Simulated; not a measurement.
# SrCd2Sb2: Wannier inputs, tried as typed

Which of these Wannier inputs for SrCd2Sb2 end well? Each is run as it stands.

Computed with an electronic-structure code (plane waves, PAW; the settings change from run to run, as each input shows, unless a step's input says otherwise).

### Step 1. Starting point

The structure is trigonal, space group P-3m1 (No. 164). Conventional cell: a = 4.752 Å, b = 4.752 Å, c = 7.876 Å, α = 90.00°, β = 90.00°, γ = 120.00°. Around Sr (site symmetry -3m) lie 6 Sb at 3.38 Å. Cd (site symmetry 3m) is surrounded by 4 Sb at 2.89 to 2.99 Å. Sb (site symmetry 3m) is surrounded by 4 Cd at 2.89 to 2.99 Å.

As a file:

```cif
data_structure
_symmetry_space_group_name_H-M 'P-3m1'
_symmetry_Int_Tables_number 164
_cell_length_a 4.7515
_cell_length_b 4.7515
_cell_length_c 7.8756
_cell_angle_alpha 90.000
_cell_angle_beta 90.000
_cell_angle_gamma 120.000
_cell_volume 153.99
loop_
_atom_site_label
_atom_site_type_symbol
_atom_site_symmetry_multiplicity
_atom_site_Wyckoff_symbol
_atom_site_fract_x
_atom_site_fract_y
_atom_site_fract_z
_atom_site_occupancy
Sr1 Sr 1 a 0.00000 0.00000 0.00000 1
Cd1 Cd 2 d 0.33333 0.66667 0.63134 1
Sb1 Sb 2 d 0.33333 0.66667 0.25164 1
```

Cell and atoms come from an earlier r2SCAN relaxation. No run includes spin-orbit coupling, which matters for Sb.

### Step 2. Input 1

The input, input.yaml:

```yaml
crystal:
  lattice:
    - [4.7515488246, 0.0, 0.0]
    - [-2.3757744123, 4.1149619894, 0.0]
    - [0.0, 0.0, 7.8755667283]
  atoms:
    - { symbol: Sr, position: [0.0, 0.0, 0.0] }
    - { symbol: Cd, position: [0.3333333333, 0.6666666667, 0.631339511] }
    - { symbol: Cd, position: [0.6666666667, 0.3333333333, 0.368660489] }
    - { symbol: Sb, position: [0.3333333333, 0.6666666667, 0.2516357571] }
    - { symbol: Sb, position: [0.6666666667, 0.3333333333, 0.7483642429] }
kpoints:
  mp_grid: { grid: [6, 6, 4] }
  band_path:
    path:
      - [[0.0, 0.0, 0.0], [0.5, -3.366701078848e-17, 5.996373265843e-19], [0.3333333333333, 0.3333333333333, 7.995164354374e-19], [0.0, 0.0, 0.0], [-5.404808248775e-36, -3.191192154238e-36, 0.5], [0.5, -3.361215609545e-17, 0.5], [0.3333333333333, 0.3333333333333, 0.5], [-5.404808248775e-36, -3.191192154238e-36, 0.5]]
      - [[0.5, -3.361215609545e-17, 0.5], [0.5, -3.366701078848e-17, 5.996373265843e-19]]
      - [[0.3333333333333, 0.3333333333333, 0.5], [0.3333333333333, 0.3333333333333, 7.995164354374e-19]]
    npoints: 10
hamiltonian:
  xc: pbe
scf:
  occupations: { method: fermi_dirac, width: 0.02 }
  n_extra_bands: 6
output:
  forces: false
  stress: false
  eigenvalues: true
  wannier:
    kmesh: [6, 6, 2]
    projections: [{ species: Cd, l: d, shell: 4 }, { species: Sb, l: d, shell: 4 }]
    minimise: true
    write_hr: true
    conv_tol: 1.0e-08
    max_iter: 1000
```

On the command line:

```bash
dft run input.yaml --threads 2 --pin off --max-ram 20275MiB --backend cpu --events-out ev --progress --plain --runs-dir out
```

The program printed, shortened:

```text
scf.n_extra_bands = 6 over 40 filled bands (N_el = 80.0): the run solves 46 bands
[...]
Pseudopotentials: kind: paw
Pseudopotential: Sr, paw, valence charge 10, recommended cutoff 420 eV (normal), Sr.paw
Pseudopotential: Cd, paw, valence charge 20, recommended cutoff 420 eV (normal), Cd.paw
Pseudopotential: Sb, paw, valence charge 15, recommended cutoff 420 eV (normal), Sb.paw
Functional definition: PBE
[...]
Crystal: 5 atoms, lattice volume = 153.987 Å³
Basis set: ecut = 420 eV, 2997 PW (Γ)
Bands: 46, of which v1, the nominal top of the filled ones, is band 40 counted from 1 (39 counted from 0)
Symmetry: 12 space group operations
Space group: P-3m1 (ITA 164), of the structure as read, at distance tolerance 5.4e-5 Å
k-points: 24 of 144
[...]
SCF iter   1: F=—  HF=-33024.675914 eV  |F-HF|=—  |Δ(HF+E_count)|=         —  Δρ=1.42e-3  dr2=8.55e-3  ethr=1.77e-3  ⟨swp⟩=9.7  Hψ=4867  notcnv=0
[...]
SCF iter   6: F=-33024.679184 eV  HF=-33024.679184 eV  |F-HF|=2.23e-8  |Δ(HF+E_count)|=   2.22e-7  Δρ=4.93e-6  dr2=4.24e-8  ethr=1.25e-10  ⟨swp⟩=7.3  Hψ=4437  notcnv=0
[...]
NSCF: frozen V_eff on 93 k-points
NSCF: frozen V_eff on 17 k-points
WARN: eigensolver did not converge (k=13): 1 band(s) unlocked after 20 sweeps at ethr=3.61e-12 eV (storage-precision floor; scheduled 1.00e-12 eV) (lowest unlocked band 45, counted from 0; max residual 4.74e-6 eV among the unlocked bands, 4.74e-6 eV over every band; other slots of this [...]
the Wannier pass solved 17 of the 72 points of its mesh, and has the states at the others by symmetry: states obtained by the crystal's operations at points that were solved too leave a residual of 4.75e-13 eV (read by the count's bands and the next), within 6.67e-6 eV
SCF converged after 6 iterations
Free energy (F): -33024.679184 eV
[...]
E sigma→0 (E₀):  -33024.678749 eV
Entropy (-TS):   -0.000870 eV (-0.174 meV/atom)
Fermi energy:    9.474810 eV
[...]
--- Band table (eV; the first three rows and the last of 24) ---
[...]
Wannier search: line search 1 of at most 1000: gauge-dependent spread (as the search counts it) 0.0592951 Å², largest recent change 4.1e-3 Å² and fall left 5.3e-5 Å² against conv_tol 1.0e-8 Å², 0 stops escaped
WARN: <dir> 1040 periodic images of 928 elements of H(R) lie 4.88e-4 to 1.95e-3 Å beyond their element's nearest image, near the 9.77e-4 Å window within which an element is shared among its images; whether they share it moves the interpolated H(k) by 3.8e-3 eV (Frobenius norm, root mean [...]
```

Run time: 13 s. Hardware: 2 threads of AMD EPYC 7R13 (Zen 3), shared host; peak memory 0.79 GiB.

The eigensolver's warning concerns residuals under 0.0001 eV, too small to move the results.

wannier.win names the bands that the functions span: 10-19, combinations of 23-34 (counted from 1; 40 are filled by count, though the bands overlap). Combinations are drawn from entangled bands, so such a model needn't follow any one band.

The head of wannier.spreads.toml:

```toml
omega_i_ang2 = 11.712993249847784
omega_d_ang2 = 0.0019617690400536058
omega_od_ang2 = 0.055986808670240674
omega_total_ang2 = 11.770941827558078
least_projectability = 0.8675291153149063
b_vectors_match_mmn = true
n_iter = 32
converged = true
rejected_fitted_steps = 1
```

The functions (centres in Å, on-site energies from the highest level of the last filled band):

| n | x | y | z | spread (Å²) | on-site (eV) | nearest atoms | distance (Å) |
| --- | --- | --- | --- | --- | --- | --- | --- |
| 1 | 0.006 | 2.740 | 4.959 | 0.751 | -8.875 | Cd2 | 0.01 |
| 2 | 0.004 | 2.741 | 4.969 | 0.653 | -8.828 | Cd2 | 0.01 |
| 3 | -0.004 | 2.746 | 4.969 | 0.653 | -8.828 | Cd2 | 0.01 |
| 4 | 0.011 | 2.769 | 4.969 | 1.032 | -8.885 | Cd2 | 0.03 |
| 5 | -0.016 | 2.721 | 4.969 | 1.032 | -8.885 | Cd2 | 0.03 |
| 6 | 2.382 | 1.375 | 2.916 | 0.751 | -8.875 | Cd3 | 0.01 |
| 7 | 2.380 | 1.374 | 2.906 | 0.653 | -8.828 | Cd3 | 0.01 |
| 8 | 2.372 | 1.369 | 2.906 | 0.653 | -8.828 | Cd3 | 0.01 |
| 9 | 2.386 | 1.346 | 2.907 | 1.032 | -8.885 | Cd3 | 0.03 |
| 10 | 2.359 | 1.393 | 2.907 | 1.032 | -8.885 | Cd3 | 0.03 |
| 11 | 0.000 | 2.743 | 1.983 | 0.352 | -28.442 | Sb4 | 0.00 |
| 12 | 0.000 | 2.743 | 1.982 | 0.352 | -28.447 | Sb4 | 0.00 |
| 13 | 0.000 | 2.743 | 1.982 | 0.352 | -28.447 | Sb4 | 0.00 |
| 14 | 0.000 | 2.743 | 1.982 | 0.353 | -28.455 | Sb4 | 0.00 |
| 15 | 0.000 | 2.743 | 1.982 | 0.353 | -28.455 | Sb4 | 0.00 |
| 16 | 2.376 | 1.372 | 5.893 | 0.352 | -28.442 | Sb5 | 0.00 |
| 17 | 2.376 | 1.372 | 5.893 | 0.352 | -28.447 | Sb5 | 0.00 |
| 18 | 2.376 | 1.372 | 5.893 | 0.352 | -28.447 | Sb5 | 0.00 |
| 19 | 2.376 | 1.372 | 5.893 | 0.353 | -28.455 | Sb5 | 0.00 |
| 20 | 2.376 | 1.372 | 5.893 | 0.353 | -28.455 | Sb5 | 0.00 |

Along the path each interpolated band stays within 0.00, 0.00, 0.00, 0.00, 0.00, 0.00, 0.00, 0.00, 0.00, 0.00, 0.39, 0.13 and so on, 0.09 at most for the rest, eV of the nearest computed level, from the lowest band up.

### Step 3. Input 2

input.yaml: that of step 2 with these lines changed.

```diff
@@ -30,6 +30,6 @@
     kmesh: [6, 6, 2]
-    projections: [{ species: Cd, l: d, shell: 4 }, { species: Sb, l: d, shell: 4 }]
+    projections: [{ species: Sb, l: p, shell: 5 }]
     minimise: true
     write_hr: true
-    conv_tol: 1.0e-08
+    conv_tol: 0.001
     max_iter: 1000
```

On the command line:

```bash
dft run input.yaml --threads 2 --pin off --max-ram 20275MiB --backend cpu --events-out ev --progress --plain --runs-dir out
```

The program printed, shortened:

```text
scf.n_extra_bands = 6 over 40 filled bands (N_el = 80.0): the run solves 46 bands
[...]
[... 5 set-up lines as earlier in the session ...]
[...]
Crystal: 5 atoms, lattice volume = 153.987 Å³
Basis set: ecut = 420 eV, 2997 PW (Γ)
Bands: 46, of which v1, the nominal top of the filled ones, is band 40 counted from 1 (39 counted from 0)
[... 2 set-up lines as earlier in the session ...]
k-points: 24 of 144
[...]
SCF iter   1: F=—  HF=-33024.675914 eV  |F-HF|=—  |Δ(HF+E_count)|=         —  Δρ=1.42e-3  dr2=8.55e-3  ethr=1.77e-3  ⟨swp⟩=9.7  Hψ=4867  notcnv=0
[...]
SCF iter   6: F=-33024.679184 eV  HF=-33024.679184 eV  |F-HF|=2.23e-8  |Δ(HF+E_count)|=   2.22e-7  Δρ=4.93e-6  dr2=4.24e-8  ethr=1.25e-10  ⟨swp⟩=7.3  Hψ=4437  notcnv=0
[...]
NSCF: frozen V_eff on 93 k-points
NSCF: frozen V_eff on 17 k-points
[...]
WARN: eigensolver did not converge (k=13): 1 band(s) unlocked after 20 sweeps at ethr=3.61e-12 eV (storage-precision floor; scheduled 1.00e-12 eV) (lowest unlocked band 45, counted from 0; max residual 4.74e-6 eV among the unlocked bands, 4.74e-6 eV over every band; other slots of this [...]
the Wannier pass solved 17 of the 72 points of its mesh, and has the states at the others by symmetry: states obtained by the crystal's operations at points that were solved too leave a residual of 4.75e-13 eV (read by the count's bands and the next), within 6.67e-6 eV
NSCF: frozen V_eff on 17 k-points
the Wannier pass solved 17 of the 72 points of its mesh, and has the states at the others by symmetry: states obtained by the crystal's operations at points that were solved too leave a residual of 8.87e-13 eV (read by the count's bands and the next), within 6.67e-6 eV
SCF converged after 6 iterations
Free energy (F): -33024.679184 eV
[...]
E sigma→0 (E₀):  -33024.678749 eV
Entropy (-TS):   -0.000870 eV (-0.174 meV/atom)
Fermi energy:    9.474810 eV
[...]
--- Band table (eV; the first three rows and the last of 24) ---
[...]
Wannier search: line search 1 of at most 1000: gauge-dependent spread (as the search counts it) 1.0431616 Å², largest recent change 1.1e-1 Å² and fall left 1.4e-4 Å² against conv_tol 1.0e-3 Å², 0 stops escaped
WARN: <dir> 32 periodic images of 32 elements of H(R) lie 4.88e-4 to 1.95e-3 Å beyond their element's nearest image, near the 9.77e-4 Å window within which an element is shared among its images; whether they share it moves the interpolated H(k) by 4.9e-2 eV (Frobenius norm, root mean [...]
```

Run time: 17 s. Hardware: 2 threads of AMD EPYC 7R13 (Zen 3), shared host; peak memory 0.79 GiB.

The eigensolver's warning concerns residuals under 0.0001 eV, too small to move the results.

wannier.win names the bands that the functions span: combinations of 35-41 (counted from 1; 40 are filled by count, though the bands overlap). Combinations are drawn from entangled bands, so such a model needn't follow any one band.

The head of wannier.spreads.toml:

```toml
omega_i_ang2 = 27.00187187496317
omega_d_ang2 = 0.03902073403341079
omega_od_ang2 = 1.0029741257493967
omega_total_ang2 = 28.04386673474598
least_projectability = 0.6845834209040864
b_vectors_match_mmn = true
n_iter = 7
converged = true
rejected_fitted_steps = 0
```

The functions (centres in Å, on-site energies from the highest level of the last filled band):

| n | x | y | z | spread (Å²) | on-site (eV) | nearest atoms | distance (Å) |
| --- | --- | --- | --- | --- | --- | --- | --- |
| 1 | 0.000 | 2.735 | 2.194 | 4.526 | -2.376 | Sb4 | 0.21 |
| 2 | 0.000 | 2.486 | 2.101 | 4.749 | -2.564 | Sb4 | 0.28 |
| 3 | 0.000 | 3.019 | 2.101 | 4.747 | -2.559 | Sb4 | 0.30 |
| 4 | 2.376 | 1.380 | 5.682 | 4.526 | -2.376 | Sb5 | 0.21 |
| 5 | 2.376 | 1.629 | 5.774 | 4.749 | -2.564 | Sb5 | 0.28 |
| 6 | 2.376 | 1.096 | 5.774 | 4.747 | -2.559 | Sb5 | 0.30 |

Along the path each interpolated band stays within 0.10, 0.22, 0.12, 0.34, 0.06, 0.06 eV of the nearest computed level, from the lowest band up.

### Step 4. Summary

| input | settings | ended | result | time |
| --- | --- | --- | --- | --- |
| 1 | PBE, 20 functions, 6×6×2 | converged | spread 11.77 Å² | 13 s |
| 2 | PBE, 6 functions, 6×6×2 | converged | spread 28.04 Å² | 17 s |

2 converged. Over the sound inputs the mean spread of a function spans 0.59 to 4.67 Å². These values shouldn't be quoted for the material: the settings weren't chosen for accuracy.
